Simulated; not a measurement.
# Be3P2: one candidate structure, part 2 of 3

Aim: relax Be3P2 from this start, structure listed in a database for this formula (Ia-3, No. 206), and see where it ends.

DFT PBE, scalar-relativistic, plane waves, PAW. Earlier steps stand in the parts before.

**3. Relaxing cell and atoms**

Edit input.yaml of step 2 so:

```diff
@@ -53,4 +53,3 @@
 scf:
-  occupations: { method: gaussian, width: 0.1 }
-  lower_state_search: "off"
+  occupations: { method: gaussian, width: 0.02 }
 output:
@@ -59 +58,6 @@
   eigenvalues: true
+relax:
+  adjacent_minimum: "off"
+  f_tol: 0.01
+  max_steps: 80
+  cell: { stress_tol: 0.05 }
```

Launch:

```
dft run input.yaml --threads 1 --pin off --max-ram 2560MiB --backend cpu --events-out ev --progress --plain --runs-dir out
```

The program printed:

```text
Warning: RAYON_NUM_THREADS=1 ignored (pool sized by the plan → 1); use --threads N
Engine: dft, aarch64-unknown-linux-gnu
Pseudopotentials: kind: paw
Pseudopotential: Be, paw, valence charge 2, recommended cutoff 420 eV (normal), Be.paw
Pseudopotential: P, paw, valence charge 5, recommended cutoff 420 eV (normal), P.paw
Functional definition: PBE
  parameter kappa = 0.804
  parameter beta = 0.06672455060314922
  exchange = pbe_x(kappa = kappa, mu = beta*pi^2/3)
  correlation = pbe_c(beta = beta)
Crystal: 40 atoms, lattice volume = 529.731 Å³
Basis set: ecut = 420 eV, 10425 PW (Γ), exchange–correlation on 120×120×120 points (8 copies of the dense FFT grid, shifted against one another)
Bands: 104, of which v1, the nominal top of the filled ones, is band 64 counted from 1 (63 counted from 0)
Symmetry: 24 space group operations
Space group: Ia-3 (ITA 206), of the structure as read, at distance tolerance 8.1e-5 Å
k-points: 8 of 64
Non-local potential: Be, projectors of the file, l = 0: 2, l = 1: 2, l = 2: 1
Non-local potential: P, projectors of the file, l = 0: 2, l = 1: 2, l = 2: 2
PAW form: soft (Blöchl's): semilocal exchange-correlation on the pseudo side does not see the compensation charge
PAW one-centre angular grid: Be, 110 points (default); XC on 64 Gauss nodes
PAW one-centre angular grid: P, 110 points (default); XC on 64 Gauss nodes
Initial density: superposition of atomic densities (neutral atoms: chi_scale 0, normalization atom), corrected by the library's trained network
Initial wavefunctions: pseudopotential atomic-orbital guess
Functional: x = pbe(κ = 0.804, μ = 0.2195149727645171), c = pbe(β = 0.06672455060314922)
SCF iter   1: F=—  HF=-14327.173047 eV  |F-HF|=—  |Δ(HF+E_count)|=         —  Δρ=1.69e-3  dr2=1.67e-2  ethr=1.77e-3  ⟨swp⟩=10.4  Hψ=5627  notcnv=0  defer=109
preconditioner: auto → Resta (q_TF=auto, 2.153 Å⁻¹)  ε∞=5.0  [insulator: Δε(μ)=0.921 eV  Ē_g=9.116 eV  σ=0.020 eV  W_gap=1.00  n_scr=86 (ndim 8)  ℏωp=18.3 eV  f_vac=0.000  D(μ)=0.00/eV (n_scr^D=0)  ε∞_Penn≈5.0]
SCF iter   2: F=—  HF=-14327.176426 eV  |F-HF|=—  |Δ(HF+E_count)|=   3.38e-3  Δρ=9.25e-4  dr2=5.33e-3  ethr=1.31e-5  ⟨swp⟩=2.4  Hψ=1513  notcnv=0  defer=253
SCF iter   3: F=—  HF=-14327.178361 eV  |F-HF|=—  |Δ(HF+E_count)|=   1.94e-3  Δρ=1.50e-4  dr2=2.11e-4  ethr=4.17e-6  ⟨swp⟩=2.0  Hψ=1112  notcnv=0  defer=253
SCF iter   4: F=—  HF=-14327.178555 eV  |F-HF|=—  |Δ(HF+E_count)|=   1.94e-4  Δρ=4.55e-5  dr2=1.31e-5  ethr=1.65e-7  ⟨swp⟩=2.0  Hψ=1078  notcnv=0  defer=253
SCF iter   5: F=—  HF=-14327.178211 eV  |F-HF|=—  |Δ(HF+E_count)|=   3.44e-4  Δρ=1.12e-5  dr2=5.23e-7  ethr=1.02e-8  ⟨swp⟩=2.0  Hψ=1078  notcnv=0  defer=253
SCF iter   6: F=-14327.178211 eV  HF=-14327.178211 eV  |F-HF|=4.21e-9  |Δ(HF+E_count)|=   2.54e-7  Δρ=1.19e-6  dr2=6.45e-9  ethr=7.81e-11  ⟨swp⟩=15.2  Hψ=5501  notcnv=0
SCF 1 converged in 6 iterations: F = -14327.178211 eV  dr2 = 6.45e-9
relax step   1: F+E_penalty+E_count = -14327.17821136 eV  Δ(F+E_penalty+E_count) = +0.000e0 eV  max|allowed force component| = 6.135e-2 eV/Å  Δτ_max = 0.0000 Å  P = +0.066 GPa  Ω = 529.731 Å³  (6 SCF iters, dr2 threshold 1.00e-7 eV, accepted)
Crystal: 40 atoms, lattice volume = 529.471 Å³
Initial density: handed on by an earlier stage of this run
Initial wavefunctions: those handed on with the density
iter 1 solved again at ethr=5.10e-7 eV; its pass at ethr=3.10e-3 eV (dr2=6.53e-4 eV) is discarded
SCF iter   1: F=—  HF=-14327.181794 eV  |F-HF|=—  |Δ(HF+E_count)|=         —  Δρ=3.78e-4  dr2=6.50e-4  ethr=5.10e-7  ⟨swp⟩=4.2  Hψ=4242  notcnv=0
preconditioner: auto → Resta (q_TF=auto, 2.153 Å⁻¹)  ε∞=5.0  [insulator: Δε(μ)=0.889 eV  Ē_g=9.112 eV  σ=0.020 eV  W_gap=1.00  n_scr=86 (ndim 8)  ℏωp=18.3 eV  f_vac=0.000  D(μ)=0.00/eV (n_scr^D=0)  ε∞_Penn≈5.0]
SCF iter   2: F=—  HF=-14327.181714 eV  |F-HF|=—  |Δ(HF+E_count)|=   8.02e-5  Δρ=2.10e-4  dr2=1.93e-4  ethr=5.08e-7  ⟨swp⟩=1.0  Hψ=832  notcnv=0
SCF iter   3: F=—  HF=-14327.181411 eV  |F-HF|=—  |Δ(HF+E_count)|=   3.03e-4  Δρ=1.45e-5  dr2=9.22e-7  ethr=1.51e-7  ⟨swp⟩=2.0  Hψ=1339  notcnv=0
SCF iter   4: F=-14327.181412 eV  HF=-14327.181412 eV  |F-HF|=5.91e-8  |Δ(HF+E_count)|=   4.03e-7  Δρ=3.81e-6  dr2=8.32e-8  ethr=1.84e-10  ⟨swp⟩=9.9  Hψ=4372  notcnv=0
SCF 2 converged in 4 iterations: F = -14327.181412 eV  dr2 = 8.32e-8
relax step   2: F+E_penalty+E_count = -14327.18141181 eV  Δ(F+E_penalty+E_count) = -3.200e-3 eV  max|allowed force component| = 6.413e-3 eV/Å  Δτ_max = 0.0078 Å  P = +0.014 GPa  Ω = 529.471 Å³  energy of the carried Pulay correction = +3.362e-5 eV  (4 SCF iters, dr2 threshold 2.35e-7 eV, accepted)
Initial wavefunctions: pseudopotential atomic-orbital guess (no wavefunctions were taken with the density)
iter 1 solved again at ethr=8.59e-8 eV; its pass at ethr=3.10e-3 eV (dr2=1.10e-4 eV) is discarded
SCF iter   1: F=—  HF=-14327.181674 eV  |F-HF|=—  |Δ(HF+E_count)|=         —  Δρ=3.84e-6  dr2=8.30e-8  ethr=8.59e-8  ⟨swp⟩=7.4  Hψ=8450  notcnv=0  defer=4
preconditioner: auto → Resta (q_TF=auto, 2.153 Å⁻¹)  ε∞=5.0  [insulator: Δε(μ)=0.890 eV  Ē_g=9.112 eV  σ=0.020 eV  W_gap=1.00  n_scr=86 (ndim 8)  ℏωp=18.3 eV  f_vac=0.000  D(μ)=0.00/eV (n_scr^D=0)  ε∞_Penn≈5.0]
SCF iter   2: F=—  HF=-14327.181379 eV  |F-HF|=—  |Δ(HF+E_count)|=   2.95e-4  Δρ=2.44e-6  dr2=3.66e-8  ethr=6.49e-11  ⟨swp⟩=3.1  Hψ=1594  notcnv=0  defer=3
SCF iter   3: F=—  HF=-14327.181379 eV  |F-HF|=—  |Δ(HF+E_count)|=   3.51e-8  Δρ=4.81e-7  dr2=1.59e-9  ethr=2.86e-11  ⟨swp⟩=2.0  Hψ=1287  notcnv=0  defer=3
SCF iter   4: F=-14327.181379 eV  HF=-14327.181379 eV  |F-HF|=9.28e-11  |Δ(HF+E_count)|=  8.89e-10  Δρ=2.44e-7  dr2=3.17e-10  ethr=1.00e-12  ⟨swp⟩=10.5  Hψ=3737  notcnv=0
SCF 3 converged in 4 iterations: F = -14327.181379 eV  dr2 = 3.17e-10
relax step   3: F+E_penalty+E_count = -14327.18137879 eV  Δ(F+E_penalty+E_count) = +3.301e-5 eV  max|allowed force component| = 6.401e-3 eV/Å  Δτ_max = 0.0000 Å  P = +0.014 GPa  Ω = 529.471 Å³  stress off target by 1.36e-2 GPa  SCF on the basis re-selected at this cell (its energy is not comparable with the rows above)  (4 SCF iters)
basis re-selected at this cell: Δ(F+E_penalty+E_count) = +3.301e-5 eV, ΔP = -0.000 GPa vs the last step (what re-selecting the basis moved, of the pressure what is left beyond the Pulay correction that the steps carried, after the strain that the cell walked since its last selection, with what the two solves' SCF thresholds leave and, on support functions, any second-order correction that the steps lacked; it is no measure of the basis error at this ecutwfc). This SCF's stress stands 1.36e-2 GPa from its target on what of the cell is left free (relax.cell.stress_tol is 5.00e-2 GPa) and its largest allowed force component is 6.40e-3 eV/Å (relax.f_tol is 1.00e-2 eV/Å): within both
SCF converged after 4 iterations
Free energy (F): -14327.181379 eV
Harris-Foulkes:  -14327.181379 eV  (|F-HF|=9.28e-11)
Internal energy: -14327.181379 eV  (E = F + TS)
E sigma→0 (E₀):  -14327.181379 eV
Fermi energy:    7.173013 eV
--- Per-component energies (eV) ---
  E_band       = 152.434098
  E_kinetic    = 1609.208409
  E_local      = -1100.555996  (includes V_loc(G=0)·N_el)
  E_nonlocal   = 653.549169
  E_hartree    = 306.757315
  E_xc         = -1456.898407
  E_vxc        = -1469.440043  (∫ρ·V_xc dr)
  E_paw        = -10538.506223  (= ΣΔE_a)
  E_vpaw       = -153.842069  (= ΣTr[D̂ρ^β])
  E_aug_tail   = 0.000042  (compensation charges beyond the density's cutoff)
  E_ewald      = -3800.735687
  E_smearing   = -0.000000  (= −TS)
  E_closure    = -0.000000  (closes the sum)
  Σ components = -14327.181379   (vs F -14327.181379, Δ=0.00e0)
--- Forces (eV/Å), atoms counted from 1 ---
  atom   1  Be     0.00106935    -0.00408086    -0.00507198
  atom   2  Be    -0.00106935     0.00408086    -0.00507198
  atom   3  Be    -0.00507198    -0.00106935     0.00408086
  atom   4  Be     0.00106935     0.00408086     0.00507198
  atom   5  Be     0.00106935     0.00408086    -0.00507198
  atom   6  Be     0.00408086     0.00507198     0.00106935
  atom   7  Be    -0.00408086     0.00507198     0.00106935
  atom   8  Be    -0.00507198     0.00106935     0.00408086
  atom   9  Be     0.00408086    -0.00507198    -0.00106935
  atom  10  Be    -0.00507198    -0.00106935    -0.00408086
  atom  11  Be     0.00507198     0.00106935    -0.00408086
  atom  12  Be     0.00408086    -0.00507198     0.00106935
  atom  13  Be    -0.00106935    -0.00408086    -0.00507198
  atom  14  Be     0.00507198     0.00106935     0.00408086
  atom  15  Be    -0.00507198     0.00106935    -0.00408086
  atom  16  Be     0.00507198    -0.00106935     0.00408086
  atom  17  Be    -0.00106935     0.00408086     0.00507198
  atom  18  Be    -0.00408086    -0.00507198     0.00106935
  atom  19  Be    -0.00106935    -0.00408086     0.00507198
  atom  20  Be    -0.00408086     0.00507198    -0.00106935
  atom  21  Be     0.00507198    -0.00106935    -0.00408086
  atom  22  Be    -0.00408086    -0.00507198    -0.00106935
  atom  23  Be     0.00106935    -0.00408086     0.00507198
  atom  24  Be     0.00408086     0.00507198    -0.00106935
  atom  25  P     -0.00000000     0.00000000    -0.00640101
  atom  26  P     -0.00000000    -0.00000000    -0.00640101
  atom  27  P      0.00640101    -0.00000000    -0.00000000
  atom  28  P      0.00000000    -0.00000000     0.00640101
  atom  29  P      0.00000000     0.00640101     0.00000000
  atom  30  P      0.00640101    -0.00000000     0.00000000
  atom  31  P      0.00000000     0.00640101    -0.00000000
  atom  32  P     -0.00640101     0.00000000     0.00000000
  atom  33  P     -0.00000000    -0.00640101     0.00000000
  atom  34  P      0.00000000    -0.00000000     0.00000000
  atom  35  P     -0.00640101    -0.00000000    -0.00000000
  atom  36  P      0.00000000    -0.00000000    -0.00000000
  atom  37  P     -0.00000000    -0.00640101    -0.00000000
  atom  38  P      0.00000000     0.00000000     0.00640101
  atom  39  P      0.00000000    -0.00000000    -0.00000000
  atom  40  P      0.00000000    -0.00000000    -0.00000000
  max |Σ_I F_I| component: 9.54e-18 eV/Å
--- Stress (GPa, compression-positive) ---
        0.013610      -0.000000       0.000000
       -0.000000       0.013610       0.000000
       -0.000000      -0.000000       0.013610
  P = ⅓ Tr σ = 0.0136 GPa (0.136 kbar)
--- Band table (eV; the first three rows and the last of 8) ---
  k-point 0: bands = ["-6.3135", "-4.7403", "-4.7403", "-4.7258", "-4.7258", "-4.7258", "-4.5236", "-4.5236", "-4.5236", "-4.2481", "-4.2481", "-4.2481", "-3.9908", "-3.6070", "-3.6070", "-3.5633", "0.4252", "0.4252", "0.4252", "1.0953", "1.0953", "1.0953", "1.1073", "1.1073", "1.1073", "1.3054", "1.3054", "1.4774", "1.4774", "1.4774", "1.6124", "2.2642", "2.2642", "2.2642", "2.5729", "2.5729", "2.7210", "2.7210", "2.7210", "2.8152", "2.8152", "2.8152", "2.9207", "3.2198", "3.2198", "3.2198", "3.4193", "3.4193", "3.4193", "4.8400", "4.8400", "4.8400", "4.8689", "4.8689", "5.0715", "5.0715", "5.0715", "5.3138", "5.3138", "5.3138", "5.8246", "6.7275", "6.7275", "6.7275", "7.6180", "7.6646", "7.6646", "8.1067", "8.1067", "8.1067", "8.9346", "8.9346", "8.9346", "9.4343", "9.4343", "9.5583", "9.5583", "9.5583", "9.6101", "9.6101", "9.6101", "9.8870", "10.1501", "10.1501", "10.1501", "10.9412", "10.9412", "11.0536", "11.0536", "11.0536", "11.5486", "11.5486", "11.5486", "11.6494", "11.8894", "11.8894", "11.8894", "12.1954", "12.7134", "12.7134", "12.9067", "12.9067", "12.9067", "12.9336"]
  k-point 1: bands = ["-6.1869", "-5.2553", "-4.9734", "-4.9447", "-4.7805", "-4.7009", "-4.4571", "-4.4029", "-4.2209", "-4.0932", "-4.0442", "-3.9296", "-3.8050", "-3.7606", "-3.7334", "-3.5647", "0.4046", "0.4089", "0.5317", "0.5369", "0.6290", "0.7519", "0.8117", "1.0226", "1.0317", "1.0961", "1.2624", "1.5994", "1.6335", "1.6949", "1.9156", "2.2876", "2.3128", "2.4826", "2.5140", "2.5474", "2.6192", "2.7655", "2.9100", "3.0226", "3.0631", "3.1024", "3.2068", "3.2699", "3.4434", "3.5766", "3.9019", "3.9321", "3.9514", "4.2924", "4.3087", "4.3728", "4.5615", "4.6189", "4.7330", "4.7539", "5.0654", "5.2348", "5.3253", "5.5343", "5.8268", "5.9117", "6.1538", "6.6477", "7.9905", "8.1148", "8.1421", "8.3421", "8.4370", "8.8261", "8.9327", "9.1347", "9.2192", "9.4709", "9.4752", "9.5168", "9.7207", "9.8351", "9.8841", "9.9893", "10.1019", "10.1442", "10.2376", "10.3028", "10.3421", "10.4372", "10.5185", "10.5726", "10.6202", "10.6897", "10.7640", "10.8848", "11.1545", "11.3153", "11.3722", "11.6293", "11.7014", "11.8809", "11.8927", "12.0552", "12.1255", "12.2777", "12.3658", "12.4088"]
  k-point 2: bands = ["-5.8187", "-5.8187", "-5.0588", "-5.0588", "-4.8182", "-4.8182", "-4.1659", "-4.1659", "-4.1447", "-4.1447", "-3.8954", "-3.8954", "-3.8430", "-3.8430", "-3.5679", "-3.5679", "0.1583", "0.1583", "0.2215", "0.2215", "0.7102", "0.7102", "0.9489", "0.9489", "1.1417", "1.1417", "1.3886", "1.3886", "1.7288", "1.7288", "1.7691", "1.7691", "2.5326", "2.5326", "2.6552", "2.6552", "3.0177", "3.0177", "3.1898", "3.1898", "3.2944", "3.2944", "3.3691", "3.3691", "3.5909", "3.5909", "3.8422", "3.8422", "4.1479", "4.1479", "4.4506", "4.4506", "4.5516", "4.5516", "4.8008", "4.8008", "5.0291", "5.0291", "5.0863", "5.0863", "5.2763", "5.2763", "6.3661", "6.3661", "8.3376", "8.3376", "8.9761", "8.9761", "9.0857", "9.0857", "9.1334", "9.1334", "9.1909", "9.1909", "9.4206", "9.4206", "9.7028", "9.7028", "9.7779", "9.7779", "9.9773", "9.9773", "10.1240", "10.1240", "10.3562", "10.3562", "10.4902", "10.4902", "10.5191", "10.5191", "10.9420", "10.9420", "11.0454", "11.0454", "11.2268", "11.2268", "11.3263", "11.3263", "11.4666", "11.4666", "12.0518", "12.0518", "12.4308", "12.4308"]
  k-point 7: bands = ["-5.3701", "-5.3701", "-5.3701", "-5.3253", "-5.3253", "-5.3253", "-4.3009", "-4.2439", "-4.2439", "-4.2439", "-3.5105", "-3.5105", "-3.5105", "-3.4637", "-3.4637", "-3.4637", "-0.4020", "-0.2441", "-0.2441", "-0.2441", "0.9703", "0.9703", "1.0103", "1.0103", "1.3805", "1.3805", "1.3805", "1.4346", "1.4346", "1.4346", "2.2887", "2.2887", "2.2887", "2.3471", "2.3471", "2.3471", "2.4060", "2.6242", "3.5107", "3.5107", "3.5107", "3.5368", "3.5368", "3.5368", "3.9146", "3.9146", "4.2173", "4.2173", "4.2173", "4.2351", "4.3161", "4.3161", "4.3761", "4.3761", "4.3761", "4.8404", "5.2777", "5.2777", "5.2777", "5.4853", "5.4853", "5.6624", "5.6624", "5.6624", "8.3984", "8.3984", "8.3984", "8.6766", "8.6766", "8.6766", "9.3442", "9.3442", "9.3442", "9.4605", "9.4605", "9.4605", "9.6160", "9.6160", "9.7673", "9.8635", "9.8635", "9.8635", "9.9900", "9.9900", "9.9900", "10.6957", "10.6957", "10.6957", "11.0562", "11.0562", "11.3464", "11.3464", "11.5246", "11.5246", "11.5246", "11.5482", "11.5482", "11.5482", "11.7411", "11.7411", "11.7411", "11.8815", "11.8815", "11.8815"]
--- Relaxed structure (2 steps of the walk, 2 accepted, 1 SCFs on fresh bases) ---
  F+E_penalty+E_count = -14327.18137879 eV   max|allowed force component| = 6.401e-3 eV/Å   (the final SCF, on the basis selected at the relaxed cell)
  cell:  # Å, volume = 529.4707 Å³
    - [-5.096366470118879, 5.096366470118879, 5.096366470118879]
    - [5.096366470118879, -5.096366470118879, 5.096366470118879]
    - [5.096366470118879, 5.096366470118879, -5.096366470118879]
  atoms:
    - { symbol: Be, position: [0.9913000487365495, 0.7471154006132776, 0.996060151101893] }
    - { symbol: Be, position: [0.25105524951138447, 0.995239897634656, 0.5039398488981065] }
    - { symbol: Be, position: [0.5039398488981065, 0.25105524951138447, 0.995239897634656] }
    - { symbol: Be, position: [0.5086999512634502, 0.5047601023653436, 0.7558153518767281] }
    - { symbol: Be, position: [0.7510552495113845, 0.2471154006132779, 0.25581535187672827] }
    - { symbol: Be, position: [0.5047601023653436, 0.7558153518767281, 0.5086999512634502] }
    - { symbol: Be, position: [0.004760102365343799, 0.4960601511018934, 0.7489447504886153] }
    - { symbol: Be, position: [0.2558153518767283, 0.7510552495113845, 0.24711540061327797] }
    - { symbol: Be, position: [0.995239897634656, 0.5039398488981065, 0.25105524951138447] }
    - { symbol: Be, position: [0.24418464812327156, 0.49130004873654953, 0.49523989763465615] }
    - { symbol: Be, position: [0.4960601511018934, 0.7489447504886153, 0.004760102365343799] }
    - { symbol: Be, position: [0.24711540061327794, 0.2558153518767283, 0.7510552495113845] }
    - { symbol: Be, position: [0.4913000487365496, 0.49523989763465615, 0.24418464812327162] }
    - { symbol: Be, position: [0.7558153518767281, 0.5086999512634502, 0.5047601023653436] }
    - { symbol: Be, position: [0.9960601511018932, 0.9913000487365495, 0.7471154006132776] }
    - { symbol: Be, position: [0.003939848898106557, 0.008699951263450356, 0.252884599386722] }
    - { symbol: Be, position: [0.008699951263450384, 0.252884599386722, 0.003939848898106529] }
    - { symbol: Be, position: [0.7471154006132777, 0.9960601511018932, 0.9913000487365495] }
    - { symbol: Be, position: [0.24894475048861536, 0.7528845993867219, 0.7441846481232716] }
    - { symbol: Be, position: [0.7528845993867218, 0.7441846481232715, 0.24894475048861542] }
    - { symbol: Be, position: [0.7441846481232716, 0.24894475048861545, 0.7528845993867219] }
    - { symbol: Be, position: [0.49523989763465615, 0.24418464812327162, 0.4913000487365496] }
    - { symbol: Be, position: [0.7489447504886153, 0.004760102365343799, 0.4960601511018934] }
    - { symbol: Be, position: [0.252884599386722, 0.003939848898106529, 0.008699951263450384] }
    - { symbol: P, position: [0.5055884636897424, 0.2555884636897424, 0.24999999999999994] }
    - { symbol: P, position: [0.005588463689742418, 0.7555884636897423, 0.24999999999999994] }
    - { symbol: P, position: [0.7499999999999999, 0.49441153631025747, 0.7444115363102575] }
    - { symbol: P, position: [0.49441153631025747, 0.7444115363102575, 0.75] }
    - { symbol: P, position: [0.7444115363102572, 0.7499999999999998, 0.49441153631025747] }
    - { symbol: P, position: [0.75, 0.9944115363102575, 0.2444115363102575] }
    - { symbol: P, position: [0.24441153631025753, 0.7499999999999999, 0.9944115363102575] }
    - { symbol: P, position: [0.24999999999999994, 0.5055884636897424, 0.2555884636897425] }
    - { symbol: P, position: [0.7555884636897423, 0.24999999999999994, 0.005588463689742418] }
    - { symbol: P, position: [0.49999999999999994, 1.7016432354615748e-20, 0.49999999999999994] }
    - { symbol: P, position: [0.24999999999999997, 0.005588463689742501, 0.7555884636897424] }
    - { symbol: P, position: [1.7016432354615736e-20, 0.49999999999999994, 0.49999999999999994] }
    - { symbol: P, position: [0.2555884636897424, 0.24999999999999992, 0.5055884636897424] }
    - { symbol: P, position: [0.9944115363102575, 0.24441153631025742, 0.75] }
    - { symbol: P, position: [0.49999999999999994, 0.49999999999999994, 2.4071651373726956e-35] }
    - { symbol: P, position: [1.7016432354615763e-20, 1.7016432354615775e-20, 4.6836503430238225e-36] }
```

Run time: 2.8 min. Hardware: 1 thread of Arm Neoverse V1, shared host; peak memory 0.97 GiB.

The steps of the relaxation:

| step | E - E(step 1) (eV/cell) | largest force component (eV/Å) | pressure (GPa) | volume (Å³) |
| --- | --- | --- | --- | --- |
| 1 | 0.0000 | 0.0614 | 0.07 | 529.73 |
| 2 | -0.0032 | 0.0064 | 0.01 | 529.47 |
| 3 | -0.0032 | 0.0064 | 0.01 | 529.47 |

Step 1 is the start. Step 3 repeats the geometry before it on a plane-wave basis chosen anew for that cell, so its energy need not be comparable with the rows above.

|  | before | after | change |
| --- | --- | --- | --- |
| a (Å) | 8.829 | 8.827 | 0.0 % |
| b (Å) | 8.829 | 8.827 | 0.0 % |
| c (Å) | 8.829 | 8.827 | 0.0 % |
| volume (Å³/atom) | 13.24 | 13.24 | 0.0 % |
| shortest distance (Å) | 2.177 | 2.177 | 0.0 % |
| space group (0.01 Å) | Ia-3 | Ia-3 | same |

Forces and stress were held to the start's 24 operations: a distortion of lower symmetry was not tested.

(Part 2 of 3 ends here.)
